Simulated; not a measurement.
# SBr3: the effect of target pressure

Crystal: SBr3.

```
Br S
1.0
    -1.94152    1.94152    8.12064
     1.94152   -1.94152    8.12064
     1.94152    1.94152   -8.12064
Br S
3 1
Direct
  0.50000 0.50000 0.00000
  0.25000 0.75000 0.50000
  0.75000 0.25000 0.50000
  0.00000 0.00000 0.00000
```

The cell comes from a database or a generator and needn't be the stable form of this composition.

Alike in all runs:

| Quantity | Value |
| --- | --- |
| Program | unnamed code |
| Task | relaxation of cell and atoms |
| Functional | r2SCAN |
| Potentials or basis | built-in PAW |
| Cutoff | 500 eV (not typed: the program's choice for these potentials) |
| k mesh | 10 × 10 × 10 |
| Occupations | fermi-dirac, width 0.05 eV |
| Spin | no spin polarisation |

Each run relaxes the cell or the atoms first.

```tsv
target pressure	relaxed volume (Å³/atom)
0 GPa	27.39
2 GPa	24.88
5 GPa	22.96
10 GPa	21.06
20 GPa	18.85
30 GPa	?
```

Q: What does the run with target pressure 30 GPa give?

A: Relaxed volume 17.47 Å³/atom.

Worked out: A parabola through the other rows of the relaxed volume, of slope 0.502 Å³/atom per GPa there, extrapolates to 21.69 Å³/atom, against the run's 17.47.

Caveats: the plane-wave basis is chosen anew once the cell has moved, so the energies of steps on either side of that aren't comparable; an odd number of electrons without spin polarisation forces a metal; a magnetic or distorted state may lie lower; the PAW data sets come from PBE, with cores solved anew for the run's functional, which leaves a small shift of forces and pressure; the volume moved by over 15 % (some runs).

Run times: 6 timed runs behind this (r2SCAN cell relaxation; inputs of 4 atoms) needed 99 s to 2.4 min of wall time each (median 1.8 min), on 2 threads of Arm Neoverse V2. Launch command: `dft run input.yaml --threads 2 --pin off --max-ram 5632MiB --backend cpu --events-out ev --progress --plain --runs-dir out`. The hosts were shared, so the times are rough. The program was a development build.
